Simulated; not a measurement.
# C2H8FGaOSi: single points with varied inputs

Aim: run C2H8FGaOSi under a spread of inputs, and see what each costs and gives.

The runs use an electronic-structure code, Gaussian basis; the settings change from run to run.

### Step 1. The relaxed structure

The structure was relaxed beforehand with PBE0-D4 in a triple-zeta def2 set.

SMILES `C[SiH2][GaH][CH](O)F`, 14 atoms, charge 0, spin multiplicity 1.

Atoms are counted from 1 here; the program's logs count them from 0.

Bond lengths: C1–Si2 1.876 Å, C1–H7 1.092 Å, C1–H8 1.092 Å, C1–H9 1.092 Å, Si2–Ga3 2.409 Å, Si2–H10 1.494 Å, Si2–H11 1.493 Å, Ga3–C4 2.023 Å, Ga3–H12 1.575 Å, C4–O5 1.383 Å, C4–F6 1.407 Å, C4–H13 1.097 Å, O5–H14 0.964 Å. Angles: Si2–C1–H7 110.3°, Si2–C1–H8 111.2°, Si2–C1–H9 110.4°, H7–C1–H8 108.7°, H7–C1–H9 107.5°, H8–C1–H9 108.7°, C1–Si2–Ga3 111.8°, C1–Si2–H10 110.4°, C1–Si2–H11 110.4°, Ga3–Si2–H10 108.9°, Ga3–Si2–H11 109.0°, H10–Si2–H11 106.2°, Si2–Ga3–C4 115.2°, Si2–Ga3–H12 127.0°, C4–Ga3–H12 117.8°, Ga3–C4–O5 106.3°, Ga3–C4–F6 107.9°, Ga3–C4–H13 117.1° and more.

### Step 2. wPBEh/def2-SVPD

Options: multiplicity 3, atoms shaken by 0.08 Å, a point charge of -1.00 e beside it, high accuracy.

Input file in.yaml:

```yaml
crystal:
  periodic: [false, false, false]
  atoms:
    - {symbol: C, position_ang: [0.162080, -1.970084, 0.424257]}
    - {symbol: Si, position_ang: [1.418706, -1.037999, -0.163779]}
    - {symbol: Ga, position_ang: [0.757567, 1.375143, -0.525331]}
    - {symbol: C, position_ang: [-0.934956, 1.943213, 0.113477]}
    - {symbol: O, position_ang: [-1.933550, 0.914859, -0.605043]}
    - {symbol: F, position_ang: [-1.051588, 1.442283, 1.424516]}
    - {symbol: H, position_ang: [-0.666426, -2.011778, -0.113597]}
    - {symbol: H, position_ang: [0.523725, -2.977916, 0.545212]}
    - {symbol: H, position_ang: [-0.075267, -1.543328, 1.493936]}
    - {symbol: H, position_ang: [2.818037, -1.091221, 0.314109]}
    - {symbol: H, position_ang: [1.873307, -1.672206, -1.698836]}
    - {symbol: H, position_ang: [1.601978, 2.513584, -1.255131]}
    - {symbol: H, position_ang: [-1.355580, 2.885387, 0.091417]}
    - {symbol: H, position_ang: [-2.757899, 1.337228, -0.352432]}
basis:
  gaussian: {orbitals: def2-SVPD, point_charges: [{charge: -1.00, position_ang: [5.607, -0.825, -0.924]}]}
magnetization: {spin_polarized: true, initial_magnetization: 2}
hamiltonian: {xc: {name: wPBEh}}
accuracy: high
```

The run is started by

```bash
> dft run in.yaml --threads 2 --pin off --events-out ev --progress --plain --max-ram 22528MiB --backend cpu
```

Standard output:

```text
Functional definition: wPBEh
  name "wPBEh"
  cite "Heyd, Scuseria & Ernzerhof, J. Chem. Phys. 118, 8207 (2003) doi:10.1063/1.1564060"
  cite "Krukau, Vydrov, Izmaylov & Scuseria, J. Chem. Phys. 125, 224106 (2006) doi:10.1063/1.2404663"
  cite "Heyd & Scuseria, J. Chem. Phys. 120, 7274 (2004) doi:10.1063/1.1668634"
  cite "Ernzerhof & Perdew, J. Chem. Phys. 109, 3313 (1998) doi:10.1063/1.476928"
  cite "Perdew, Burke & Ernzerhof, Phys. Rev. Lett. 77, 3865 (1996) doi:10.1103/PhysRevLett.77.3865"
  parent pbe
  parameter a = 0.25
  parameter omega = 0.11/bohr
  exchange = wpbe_x - a*pbe_x_sr(omega) + a*exact_x_sr(omega)
  correlation = pbe_c
4248 factors; integrals over basis functions are off by at most 4.5e-9 eV
191 factors; integrals over basis functions are off by at most 1.2e-9 eV
mean field evaluation 1: about -67172.9750 eV, gradient 5.5e1 eV
mean field evaluation 2: about -67041.3246 eV, gradient 1.3e2 eV
mean field evaluation 4: about -67186.9527 eV, gradient 6.4e0 eV
mean field evaluation 8: about -67187.3798 eV, gradient 4.9e-1 eV
mean field evaluation 16: about -67187.5625 eV, gradient 2.2e-3 eV
mean field evaluation 32: about -67187.5625 eV, gradient 6.7e-7 eV
mean field -67187.56248017 eV, -2469.0973797806 hartree, gradient 4.3e-8 eV, S^2 2.003951; 3 other end points of the search recorded, 0 dependent functions left out
reference -67187.56248613 eV, -2469.0973799997 hartree; 42, 40 occupied and 170, 172 virtual orbitals, 4248 factors
Total energy: -67187.56248613 eV, -2469.0973799997 hartree
```

It took 64 s on 2 threads of AMD EPYC 7R13, shared host; peak memory 2.2 GiB.

⟨S²⟩ 2.004.

### Step 3. CAM-B3LYP/def2-TZVP

Options: atoms shaken by 0.15 Å, D4 dispersion.

Input file in.yaml:

```yaml
crystal:
  periodic: [false, false, false]
  atoms:
    - {symbol: C, position_ang: [0.168092, -1.909482, 0.343599]}
    - {symbol: Si, position_ang: [1.573820, -0.862716, -0.437090]}
    - {symbol: Ga, position_ang: [0.733831, 1.410986, -0.606847]}
    - {symbol: C, position_ang: [-0.760285, 1.686703, 0.239412]}
    - {symbol: O, position_ang: [-2.161937, 0.928642, -0.339368]}
    - {symbol: F, position_ang: [-0.887148, 1.279571, 1.751246]}
    - {symbol: H, position_ang: [-0.838730, -1.983745, -0.120752]}
    - {symbol: H, position_ang: [0.426311, -2.823855, 0.595296]}
    - {symbol: H, position_ang: [-0.067953, -1.579299, 1.396871]}
    - {symbol: H, position_ang: [2.967315, -1.002360, 0.783404]}
    - {symbol: H, position_ang: [1.674961, -1.580763, -1.498497]}
    - {symbol: H, position_ang: [1.547903, 2.371160, -1.344754]}
    - {symbol: H, position_ang: [-1.511945, 3.013736, 0.164221]}
    - {symbol: H, position_ang: [-2.643300, 1.491587, -0.305480]}
basis:
  gaussian: {orbitals: def2-TZVP}
hamiltonian: {xc: {name: CAM-B3LYP}, dispersion: d4}
```

The command is unchanged.

Standard output (excerpt; [...] marks lines left out):

```text
Functional definition: CAM-B3LYP
  name "CAM-B3LYP"
  cite "Yanai, Tew & Handy, Chem. Phys. Lett. 393, 51 (2004) doi:10.1016/j.cplett.2004.06.011"
  cite "Iikura, Tsuneda, Yanai & Hirao, J. Chem. Phys. 115, 3540 (2001) doi:10.1063/1.1383587"
  cite "Becke, Phys. Rev. A 38, 3098 (1988) doi:10.1103/PhysRevA.38.3098"
  cite "Lee, Yang & Parr, Phys. Rev. B 37, 785 (1988) doi:10.1103/PhysRevB.37.785"
  cite "Vosko, Wilk & Nusair, Can. J. Phys. 58, 1200 (1980) doi:10.1139/p80-159"
[...]
  # Exact exchange under (alpha + beta erf(omega r))/r, Becke's under what is left of 1/r.
[...]
1683 factors; their error is unknown
450 factors; integrals over basis functions are off by at most 1.7e-5 eV
[...]
mean field -67219.40472388 eV, -2470.2675606538 hartree, gradient 3.3e-5 eV, S^2 0.000000; 0 other end points of the search recorded, 0 dependent functions left out
reference -67219.40488046 eV, -2470.2675664078 hartree; 41, 41 occupied and 216, 216 virtual orbitals, 1683 factors
Total energy: -67219.73070121 eV, -2470.2795400996 hartree
```

Run time: 11 s. Hardware: 2 threads of AMD EPYC 7R13, shared host; peak memory 0.8 GiB.

### Step 4. CCSD/6-31G

Set apart from the defaults: atoms shaken by 0.03 Å, a point charge of 1.00 e beside it.

Input file in.yaml:

```yaml
crystal:
  periodic: [false, false, false]
  atoms:
    - {symbol: C, position_ang: [0.131558, -1.971822, 0.480968]}
    - {symbol: Si, position_ang: [1.431608, -1.035236, -0.359324]}
    - {symbol: Ga, position_ang: [0.786829, 1.343879, -0.594208]}
    - {symbol: C, position_ang: [-0.985506, 1.805880, 0.118150]}
    - {symbol: O, position_ang: [-1.992174, 1.013468, -0.557579]}
    - {symbol: F, position_ang: [-1.008515, 1.379976, 1.526733]}
    - {symbol: H, position_ang: [-0.840357, -1.964974, -0.064538]}
    - {symbol: H, position_ang: [0.446869, -3.042577, 0.611803]}
    - {symbol: H, position_ang: [-0.095024, -1.559917, 1.567342]}
    - {symbol: H, position_ang: [2.725978, -1.040144, 0.450247]}
    - {symbol: H, position_ang: [1.806944, -1.555823, -1.683298]}
    - {symbol: H, position_ang: [1.591556, 2.449000, -1.336992]}
    - {symbol: H, position_ang: [-1.327725, 2.858427, 0.132145]}
    - {symbol: H, position_ang: [-2.849815, 1.275432, -0.293716]}
basis:
  gaussian: {orbitals: 6-31G, point_charges: [{charge: 1.00, position_ang: [5.921, 0.923, 0.012]}]}
hamiltonian: {xc: {name: HF}}
correlation: {method: ccsd}
```

The command is unchanged.

Standard output (excerpt; [...] marks lines left out):

```text
Functional definition: HF
  name "HF"
  cite "Fock, Z. Phys. 61, 126 (1930) doi:10.1007/BF01340294"
  parent pbe
[...]
1050 factors; integrals over basis functions are off by at most 4.8e-4 eV
[...]
mean field -67113.25726216 eV, -2466.3667133849 hartree, gradient 1.5e-6 eV, S^2 0.000000; 0 other end points of the search recorded, 0 dependent functions left out
18 core orbitals not correlated: weight in the atoms' cores, before any rotation towards them, 1.000 or more for the frozen orbitals, at most 0.000 for the correlated occupied ones
reference -67113.25726216 eV, -2466.3667133849 hartree; 23, 23 occupied and 53, 53 virtual orbitals, 1050 factors
second order -18.86495697 eV of doubles, -0.00000000 eV of singles
cycle   1  -18.90909665 eV  change   -4.4e-2 eV  update   1.2e-1
[...]
cycle  10  -19.78506042 eV  change   -1.8e-5 eV  update   2.7e-5
Total energy: -67133.04232258 eV, -2467.0938009445 hartree
```

Run time: 7 s. Hardware: 2 threads of AMD EPYC 7R13, shared host.

T1 0.012.

### Step 5. B97/cc-pVTZ

Input file in.yaml:

```yaml
crystal:
  periodic: [false, false, false]
  atoms:
    - {symbol: C, position_ang: [0.150061, -1.991336, 0.518219]}
    - {symbol: Si, position_ang: [1.464221, -0.975420, -0.354622]}
    - {symbol: Ga, position_ang: [0.789183, 1.321927, -0.621300]}
    - {symbol: C, position_ang: [-1.023181, 1.781263, 0.150988]}
    - {symbol: O, position_ang: [-1.945000, 1.018783, -0.542625]}
    - {symbol: F, position_ang: [-1.024197, 1.401551, 1.505981]}
    - {symbol: H, position_ang: [-0.784418, -1.965280, -0.045915]}
    - {symbol: H, position_ang: [0.463286, -3.031744, 0.629033]}
    - {symbol: H, position_ang: [-0.052345, -1.579825, 1.509075]}
    - {symbol: H, position_ang: [2.746991, -1.018373, 0.409339]}
    - {symbol: H, position_ang: [1.759936, -1.553988, -1.699342]}
    - {symbol: H, position_ang: [1.602259, 2.472902, -1.325351]}
    - {symbol: H, position_ang: [-1.306477, 2.840650, 0.162919]}
    - {symbol: H, position_ang: [-2.840319, 1.278899, -0.296388]}
basis:
  gaussian: {orbitals: cc-pVTZ}
hamiltonian: {xc: {name: B97}}
output: {forces: true}
```

The run is started by

```bash
> dft run in.yaml --threads 2 --pin off --events-out ev --progress --plain --max-ram 22528MiB --backend cuda --devices 0, --max-vram 18GiB
```

Standard output (excerpt; [...] marks lines left out):

```text
Functional definition: B97
  name "B97"
  cite "Becke, J. Chem. Phys. 107, 8554 (1997) doi:10.1063/1.475007"
[...]
      + integral(e_c_pw_opposite_spin*poly(b97_u_opposite, cos0, cos1, cos2))
1797 factors; their error is unknown
[...]
mean field -67221.70745864 eV, -2470.3521845952 hartree, gradient 2.2e-5 eV, S^2 0.000000; 0 other end points of the search recorded, 0 dependent functions left out
[...]
reference -67221.70749261 eV, -2470.3521858437 hartree; 41, 41 occupied and 268, 268 virtual orbitals, 1797 factors
Total energy: -67221.70749261 eV, -2470.3521858437 hartree
Atom 0 at     0.150061    -1.991336     0.518219 Å, force    -0.137185    -0.137971     0.099031 eV/Å
Atom 1 at     1.464221    -0.975420    -0.354622 Å, force     0.216412    -0.005337    -0.097536 eV/Å
Atom 2 at     0.789183     1.321927    -0.621300 Å, force     0.077668     0.109475    -0.065737 eV/Å
[...]
Atom 4 at    -1.945000     1.018783    -0.542625 Å, force    -0.227658    -0.181082    -0.202515 eV/Å
Atom 5 at    -1.024197     1.401551     1.505981 Å, force     0.020414    -0.067979     0.331750 eV/Å
Atom 6 at    -0.784418    -1.965280    -0.045915 Å, force    -0.030206    -0.015829    -0.001688 eV/Å
Atom 7 at     0.463286    -3.031744     0.629033 Å, force    -0.009063    -0.035248     0.012374 eV/Å
Atom 8 at    -0.052345    -1.579825     1.509075 Å, force    -0.015092    -0.005158     0.028979 eV/Å
Atom 9 at     2.746991    -1.018373     0.409339 Å, force     0.039298    -0.011877     0.016681 eV/Å
Atom 10 at     1.759936    -1.553988    -1.699342 Å, force     0.016331    -0.024263    -0.033899 eV/Å
Atom 11 at     1.602259     2.472902    -1.325351 Å, force     0.036568     0.049571    -0.029605 eV/Å
Atom 12 at    -1.306477     2.840650     0.162919 Å, force    -0.009029     0.029137    -0.004958 eV/Å
Atom 13 at    -2.840319     1.278899    -0.296388 Å, force    -0.032467     0.006863    -0.004479 eV/Å
Dipole moment:    -0.281946     0.154384    -0.068749 e Å
```

Wall time 3.6 s (1 × H100 (card shared with other runs) with 2 threads of AMD EPYC 7R13, shared host); peak host memory 1 GiB.

Largest force 0.354 eV/Å, dipole 1.58 D.

### Step 6. B2PLYP/x2c-TZVPPall

Options: multiplicity 3, high accuracy.

Edit in.yaml of step 5 so:

```diff
@@ -18,4 +18,6 @@
 basis:
-  gaussian: {orbitals: cc-pVTZ}
-hamiltonian: {xc: {name: B97}}
+  gaussian: {orbitals: x2c-TZVPPall}
+magnetization: {spin_polarized: true, initial_magnetization: 2}
+hamiltonian: {xc: {name: B2PLYP}}
+accuracy: high
 output: {forces: true}
```

Launched as before.

Standard output (excerpt; [...] marks lines left out):

```text
Functional definition: B2PLYP
  name "B2PLYP"
  cite "Grimme, J. Chem. Phys. 124, 034108 (2006) doi:10.1063/1.2148954"
  cite "Becke, Phys. Rev. A 38, 3098 (1988) doi:10.1103/PhysRevA.38.3098"
  cite "Lee, Yang & Parr, Phys. Rev. B 37, 785 (1988) doi:10.1103/PhysRevB.37.785"
[...]
5781 factors; integrals over basis functions are off by at most 1.2e-7 eV
[...]
mean field -67732.68934373 eV, -2489.1304225161 hartree, gradient 6.6e-8 eV, S^2 2.009553; 2 other end points of the search recorded, 0 dependent functions left out
18 core orbitals not correlated: weight in the atoms' cores, before any rotation towards them, 1.000 or more for the frozen orbitals, at most 0.000 for the correlated occupied ones
reference -67732.68937770 eV, -2489.1304237648 hartree; 24, 22 occupied and 284, 286 virtual orbitals, 5781 factors
second order -39.70516146 eV of doubles, -0.00000000 eV of singles
[...]
Atom 4 at    -1.945000     1.018783    -0.542625 Å, force    -0.012679     0.081575     0.130576 eV/Å
Atom 5 at    -1.024197     1.401551     1.505981 Å, force    -0.238969     0.140605    -0.166787 eV/Å
Atom 6 at    -0.784418    -1.965280    -0.045915 Å, force     0.097843    -0.040316     0.048537 eV/Å
Atom 7 at     0.463286    -3.031744     0.629033 Å, force     0.154037     0.088866    -0.092469 eV/Å
Atom 8 at    -0.052345    -1.579825     1.509075 Å, force     0.034732    -0.071770    -0.080416 eV/Å
Atom 9 at     2.746991    -1.018373     0.409339 Å, force    -0.141932     0.224342    -0.087195 eV/Å
Atom 10 at     1.759936    -1.553988    -1.699342 Å, force    -0.069724     0.274023     0.056272 eV/Å
Atom 11 at     1.602259     2.472902    -1.325351 Å, force     0.084079    -0.542839     0.099362 eV/Å
Atom 12 at    -1.306477     2.840650     0.162919 Å, force     0.681617     0.072902    -0.298988 eV/Å
Atom 13 at    -2.840319     1.278899    -0.296388 Å, force    -0.120054     0.050615     0.057278 eV/Å
Dipole moment:    -0.392077    -0.277885     0.081828 e Å
```

Run time: 24 s. Hardware: 1 × H100 (card shared with other runs) with 2 threads of AMD EPYC 7R13, shared host; peak host memory 4.9 GiB.

Largest force 2.102 eV/Å, dipole 2.34 D, ⟨S²⟩ 2.010.

[end of part 1 of 2]
